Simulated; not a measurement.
# LuSi2: response to strain

Aim: deform LuSi2 (equal xx and yy strain of +2 %) and compute stress, forces and field gradients with LAPW, PAW and all-electron datasets made for the crystal.

Program: an electronic-structure code. Level of theory: DFT PBEsol, scalar-relativistic. These are calculated values, not measurements.

## 1. Starting point

Symmetry: P6/mmm, No. 191, hexagonal system. The conventional cell has a = 3.750 Å, b = 3.750 Å, c = 4.050 Å, α = 90.00°, β = 90.00°, γ = 120.00°. Lu (site symmetry 6/mmm) has 12 Si at 2.96 Å as nearest neighbours. Si (site symmetry -6m2) has 3 Si at 2.17 Å and 6 Lu at 2.96 Å as nearest neighbours.

As a file:

```cif
data_structure
_symmetry_space_group_name_H-M 'P6/mmm'
_symmetry_Int_Tables_number 191
_cell_length_a 3.7500
_cell_length_b 3.7500
_cell_length_c 4.0500
_cell_angle_alpha 90.000
_cell_angle_beta 90.000
_cell_angle_gamma 120.000
_cell_volume 49.32
loop_
_atom_site_label
_atom_site_type_symbol
_atom_site_symmetry_multiplicity
_atom_site_Wyckoff_symbol
_atom_site_fract_x
_atom_site_fract_y
_atom_site_fract_z
_atom_site_occupancy
Lu1 Lu 1 a 0.00000 0.00000 0.00000 1
Si1 Si 2 d 0.33333 0.66667 0.50000 1
```

The file gives the conventional cell by its symmetry; the runs use the cell typed in the input.

Atoms are numbered in the order of the input: Lu1, Si2, Si3.

## 2. After the deformation

Space group P6/mmm before, P6/mmm after.

## 3. All-electron LAPW

Input file input.yaml:

```yaml
crystal:
  lattice:
    - [3.8250020917, 0.0, 0.0]
    - [-1.9125010458, 3.3125489809, 0.0]
    - [0.0, 0.0, 4.05]
  atoms:
    - { symbol: Lu, position: [0.0, 0.0, 0.0] }
    - { symbol: Si, position: [0.3333333333, 0.6666666667, 0.5] }
    - { symbol: Si, position: [0.6666666667, 0.3333333333, 0.5] }
kpoints:
  mp_grid: { grid: [13, 13, 10] }
  band_path:
    path:
      - [0.0, 0.0, 0.0]
      - [0.5, 0.0, 0.0]
      - [0.3333333333, 0.3333333333, 0.0]
      - [0.0, 0.0, 0.0]
      - [0.0, 0.0, 0.5]
      - [0.5, 0.0, 0.5]
      - [0.3333333333, 0.3333333333, 0.5]
      - [0.0, 0.0, 0.5]
      - [0.5, 0.0, 0.5]
    npoints: 5
scf:
  occupations: { method: fermi_dirac, width: 0.05 }
hamiltonian:
  xc: pbesol
  pseudopotentials: { kind: all_electron, lapw: { basis_error: 0.0005 } }
output:
  forces: true
  stress: true
  eigenvalues: true
```

On the command line:

```sh
$ dft run input.yaml --threads 1 --pin off --max-ram 4096MiB --backend cpu --events-out ev --progress --plain --runs-dir out
```

Output, cut to the lines that bear on the results:

```text
LAPW: plane waves up to 8.759 Å⁻¹, error target 5.0e-4 eV per atom; small_component_spin mean_spin; Si in spheres of 1.104 Å, 12 of its electrons in bands, Dirac shells []; Lu in spheres of 1.442 Å, 41 of its electrons in bands, Dirac shells []
[...]
Pseudopotentials: kind: all_electron
Pseudopotential: Lu, LAPW, valence charge 41, Koelling and Harmon's equation, gaussian nucleus
Pseudopotential: Si, LAPW, valence charge 12, Koelling and Harmon's equation, gaussian nucleus
Functional definition: PBEsol
[...]
Crystal: 3 atoms, lattice volume = 51.316 Å³
Basis set: ecut = 292.31586164377234 eV, 575 PW (Γ), exchange–correlation at level 2
Bands: 39, of which v1, the nominal top of the filled ones, is band 33 counted from 1 (32 counted from 0)
Symmetry: 24 space group operations
Space group: P6/mmm (ITA 191), of the structure as read, at distance tolerance 3.7e-5 Å
k-points: 126 of 1690
[...]
SCF iter   1: F=—  HF=-411879.744390 eV  |F-HF|=—  |Δ(HF+E_count)|=         —  Δρ=3.33e-2  dr2=1.30e0  ethr=1.99e-3  ⟨swp⟩=2.0  Hψ=30923  notcnv=0
[...]
the basis was enlarged: its passes take 340.6 KiB over the memory plan, 1 of 1 planned eigensolver slots
[...]
SCF iter  10: F=-411879.256229 eV  HF=-411879.256229 eV  |F-HF|=2.30e-8  |Δ(HF+E_count)|=   1.05e-7  Δρ=4.56e-6  dr2=1.82e-8  ethr=3.81e-10  ⟨swp⟩=2.0  Hψ=14093  notcnv=0
[...]
NSCF: frozen V_eff on 41 k-points
SCF converged after 10 iterations
Free energy (F): -411879.256229 eV
[...]
E sigma→0 (E₀):  -411879.249065 eV
Entropy (-TS):   -0.014329 eV (-4.776 meV/atom)
Fermi energy:    15.863628 eV
[...]
--- Forces (eV/Å), atoms counted from 1 ---
  atom   1  Lu    -0.00000000     0.00000000     0.00000000
  atom   2  Si    -0.00000000    -0.00000000     0.00000000
  atom   3  Si     0.00000000     0.00000000     0.00000000
[...]
--- Stress (GPa, compression-positive) ---
       13.042546      -0.000000       0.000000
       -0.000000      13.042546       0.000000
        0.000000       0.000000      -6.592285
  P = ⅓ Tr σ = 6.4976 GPa (64.976 kbar)
--- Band table (eV; the first three rows and the last of 126) ---
[...]
```

Wall time 46 s (1 thread of Intel Xeon Platinum 8488C (Sapphire Rapids), shared host); peak memory 0.74 GiB.

This run gives: pressure 6.50 GPa; no gap.

## 4. Frozen-core PAW

Input file input.yaml:

```yaml
crystal:
  lattice:
    - [3.8250020917, 0.0, 0.0]
    - [-1.9125010458, 3.3125489809, 0.0]
    - [0.0, 0.0, 4.05]
  atoms:
    - { symbol: Lu, position: [0.0, 0.0, 0.0] }
    - { symbol: Si, position: [0.3333333333, 0.6666666667, 0.5] }
    - { symbol: Si, position: [0.6666666667, 0.3333333333, 0.5] }
kpoints:
  mp_grid: { grid: [13, 13, 10] }
scf:
  occupations: { method: fermi_dirac, width: 0.05 }
hamiltonian:
  xc: pbesol
  pseudopotentials: { kind: paw }
output:
  forces: true
  stress: true
  eigenvalues: true
  efg: { contact_densities: true }
  write_density: true
  write_potential: true
  elf: true
  volumetric_format: npy
```

On the command line:

```sh
$ dft run input.yaml --threads 1 --pin off --max-ram 4096MiB --backend cpu --events-out ev --progress --plain --runs-dir out
```

Output, cut to the lines that bear on the results:

```text
Lu: output.efg is read without spin–orbit coupling, which moves field gradients at and beside such atoms by some per cent and up to a factor of two; PAW files take it under magnetization.noncollinear and magnetization.spin_orbit
[...]
Pseudopotentials: kind: paw
Pseudopotential: Lu, paw, valence charge 25, recommended cutoff 420 eV (normal)
Pseudopotential: Si, paw, valence charge 4, recommended cutoff 420 eV (normal)
[... 1 set-up line as earlier in the session ...]
[...]
Crystal: 3 atoms, lattice volume = 51.316 Å³
Basis set: ecut = 420 eV, 985 PW (Γ), exchange–correlation on 54×54×60 points (8 copies of the dense FFT grid, shifted against one another)
Bands: 21, of which v1, the nominal top of the filled ones, is band 17 counted from 1 (16 counted from 0)
[... 2 set-up lines as earlier in the session ...]
k-points: 126 of 1690
[...]
       13.115480      -0.000000       0.000000
       -0.000000      13.115480       0.000000
        0.000000       0.000000      -6.596831
  P = ⅓ Tr σ = 6.5447 GPa (65.447 kbar)
--- PAW observables at the nuclei: V_zz in 10²¹ V/m², potentials from the cell's mean, atoms counted from 1 ---
  atom   1  Lu V_zz =    -2.364752   η = 0.0000   by run symmetry: allowed
            electrostatic potential = -13869.817369 V   contact ρ = 6955980.776373 e/Å³
  atom   2  Si V_zz =    -0.083100   η = 0.0000   by run symmetry: allowed
            electrostatic potential = -1366.408646 V   contact ρ = 12760.482313 e/Å³
  atom   3  Si V_zz =    -0.083100   η = 0.0000   by run symmetry: allowed
            electrostatic potential = -1366.408646 V   contact ρ = 12760.482313 e/Å³
--- Band table (eV; the first three rows and the last of 126) ---
  k-point 0: bands = ["-42.1802", "-12.9153", "-12.8355", "-12.8355", "0.8863", "8.9140", "8.9316", "8.9625", "8.9625", "8.9671", "8.9671", "9.0187", "10.7041", "10.7041", "10.9955", "11.9209", "14.3682", "15.3072", "15.3072", "16.9577", "16.9577"]
[...]
```

It took 11 s on 1 thread of Intel Xeon Platinum 8488C (Sapphire Rapids), shared host; peak memory 0.53 GiB.

In short: pressure 6.54 GPa; no gap; Vzz Lu1 -2.36 (η = 0.00), Si2 -0.08 (η = 0.00) (10²¹ V/m²).

Density in a lattice plane of the grid's cell (edges 3.83 and 3.83 Å, at 0.500 of the third edge), which holds Si.

Ten even steps from '0' (0.07 e/Å³) to '9' (0.58 e/Å³):
```
011123456899997653221110
111223567899987543211111
112345667777776543221111
223456654444566543222112
334566431113466543322222
456665210013566654433334
677764100024777665544455
888863101257988776666667
999864223579999876666789
999865456899999865456899
998766667899997532246899
876666667788975210136888
655444556677742000146777
443333445666531001256665
322222334566431113466543
221122234566544445665432
111112234567777776654321
111111234578999876532211
001112235679999865432111
001112345789998754321110
```
Columns run along the first of these edges and rows up along the second, over one cell in 24 and 20 even steps from the bottom left corner. Atoms in the plane (fractional): Si at (0.33, 0.67), Si at (0.67, 0.33).

ELF in the same plane.

Ten even steps from ' ' (0.20) to '@' (0.84):
```
  ....::--==++##%%%%@@@@@@@@%%##**++==::....    
....::--==++**##%%%%%%%%%%%%##**++==--::........
..::--==++++****++++++++++****++++==--::::......
----==++++++==::::......::--++++++==----::::::::
==++****++--..          ..--++****++====------==
**####**==::    ::..    ::++######**++++====++++
%%%%%%**==..  ::--..  ::++##%%%%####**++++****##
@@@@%%##==..        ::++%%@@@@%%%%##**++****##%%
@@@@%%##==..    ..--**%%@@@@@@%%##++====++##%%@@
@@@@%%##==::..::==##%%@@@@@@%%##==::..::==##%%@@
@@@@%%##++====++##%%@@@@@@%%**--..    ..==##%%@@
@@%%##****++**##%%%%@@@@%%++::        ..==##%%@@
%%##****++++**####%%%%##++::  ..--::  ..==**%%%%
**++++====++++**######++::    ..::    ::==**####
====------====++****++--..          ..--++****++
--::::::::----==++++++--::......::::==++++++==--
........::::--==++++****++++++++++****++++==--::
..........::--==++**##%%%%%%%%%%%%##**++==--::..
      ....::==++**##%%@@@@@@@@%%%%##++==--::....
    ....::--==**##%%@@@@@@@@@@%%##**==--::....  
```
Columns run along the first of these edges and rows up along the second, over one cell in 24 and 20 even steps from the bottom left corner. Atoms in the plane (fractional): Si at (0.33, 0.67), Si at (0.67, 0.33).

Both are smooth fields of the valence electrons: close to the nuclei they are not physical.

The highest ELF values outside the cores: 0.84 on the Si–Si line, 1.1 Å from Si; 0.75 beside Si, off the lines to its neighbours, 1.1 Å from Si.

## 5. Datasets made for this crystal

Edit input.yaml of step 4 so:

```diff
@@ -15,3 +15,3 @@
   xc: pbesol
-  pseudopotentials: { kind: paw }
+  pseudopotentials: { kind: all_electron, datasets: crystal }
 output:
@@ -21,5 +21 @@
   efg: { contact_densities: true }
-  write_density: true
-  write_potential: true
-  elf: true
-  volumetric_format: npy
```

On the command line:

```sh
$ dft run input.yaml --threads 1 --pin off --max-ram 4096MiB --backend cpu --events-out ev --progress --plain --runs-dir out
```

Output, cut to the lines that bear on the results:

```text
[...]
Lu: output.efg is read without spin–orbit coupling, which moves field gradients at and beside such atoms by some per cent and up to a factor of two; PAW files take it under magnetization.noncollinear and magnetization.spin_orbit
[...]
[... 1 set-up line as earlier in the session ...]
Pseudopotential: Lu, paw, valence charge 25, recommended cutoff 340 eV (normal), Koelling and Harmon's equation, gaussian nucleus
Pseudopotential: Si, paw, valence charge 4, recommended cutoff 340 eV (normal), Koelling and Harmon's equation, gaussian nucleus
[... 1 set-up line as earlier in the session ...]
[...]
Crystal: 3 atoms, lattice volume = 51.316 Å³
Basis set: ecut = 340 eV, 721 PW (Γ), exchange–correlation on 48×48×50 points (8 copies of the dense FFT grid, shifted against one another)
Bands: 21, of which v1, the nominal top of the filled ones, is band 17 counted from 1 (16 counted from 0)
[... 1 set-up line as earlier in the session ...]
[...]
       13.039730      -0.000000       0.000000
       -0.000000      13.039730       0.000000
        0.000000       0.000000      -6.596045
  P = ⅓ Tr σ = 6.4945 GPa (64.945 kbar)
--- PAW observables at the nuclei: V_zz in 10²¹ V/m², potentials from the cell's mean, atoms counted from 1 ---
  atom   1  Lu V_zz =    -2.761961   η = 0.0000   by run symmetry: allowed
            electrostatic potential = -13867.170101 V   contact ρ = 6952859.706912 e/Å³
  atom   2  Si V_zz =    -0.216684   η = 0.0000   by run symmetry: allowed
            electrostatic potential = -1364.719319 V   contact ρ = 12769.378414 e/Å³
  atom   3  Si V_zz =    -0.216684   η = 0.0000   by run symmetry: allowed
            electrostatic potential = -1364.719319 V   contact ρ = 12769.378414 e/Å³
--- Band table (eV; the first three rows and the last of 126) ---
  k-point 0: bands = ["-40.4994", "-11.2328", "-11.1532", "-11.1532", "2.5697", "10.5912", "10.6083", "10.6394", "10.6394", "10.6439", "10.6439", "10.6952", "12.3874", "12.3874", "12.6778", "13.6075", "16.0498", "16.9938", "16.9938", "18.6451"]
[...]
```

It took 23 s on 1 thread of Intel Xeon Platinum 8488C (Sapphire Rapids), shared host; peak memory 0.8 GiB.

Result: pressure 6.49 GPa; no gap; Vzz Lu1 -2.76 (η = 0.00), Si2 -0.22 (η = 0.00) (10²¹ V/m²).

## 6. Side by side

Stress (GPa, compression positive):

```
          method     xx     yy     zz    yz    xz    xy
            LAPW  13.04  13.04  -6.59  0.00  0.00  0.00
             PAW  13.12  13.12  -6.60  0.00  0.00  0.00
crystal datasets  13.04  13.04  -6.60  0.00  0.00  0.00
```

```
          method  pressure (GPa)  Vzz Lu1 (10²¹ V/m²)  Vzz Si2 (10²¹ V/m²)  SCF cycles, all passes
            LAPW            6.50                    –                    –                      10
             PAW            6.54                -2.36                -0.08                       8
crystal datasets            6.49                -2.76                -0.22                       9
```

## 7. Results

| quantity | value |
| --- | --- |
| pressure | LAPW 6.50, PAW 6.54, crystal datasets 6.49 GPa |
| largest shear or deviatoric stress (LAPW) | 13.09 GPa |

What this shows: The largest part of the stress beyond the pressure is 13.09 GPa in size, in the zz component; the atoms are carried along and not relaxed. No run of the undeformed cell stands beside it, so the pressure holds what the given cell had before the change. PAW: stress within 0.07 GPa of LAPW. Crystal datasets: stress within 0.01 GPa of LAPW. Spin-orbit coupling is left out, though the cell holds Lu; in elements this heavy it can shift bands and gaps by tenths of an eV.
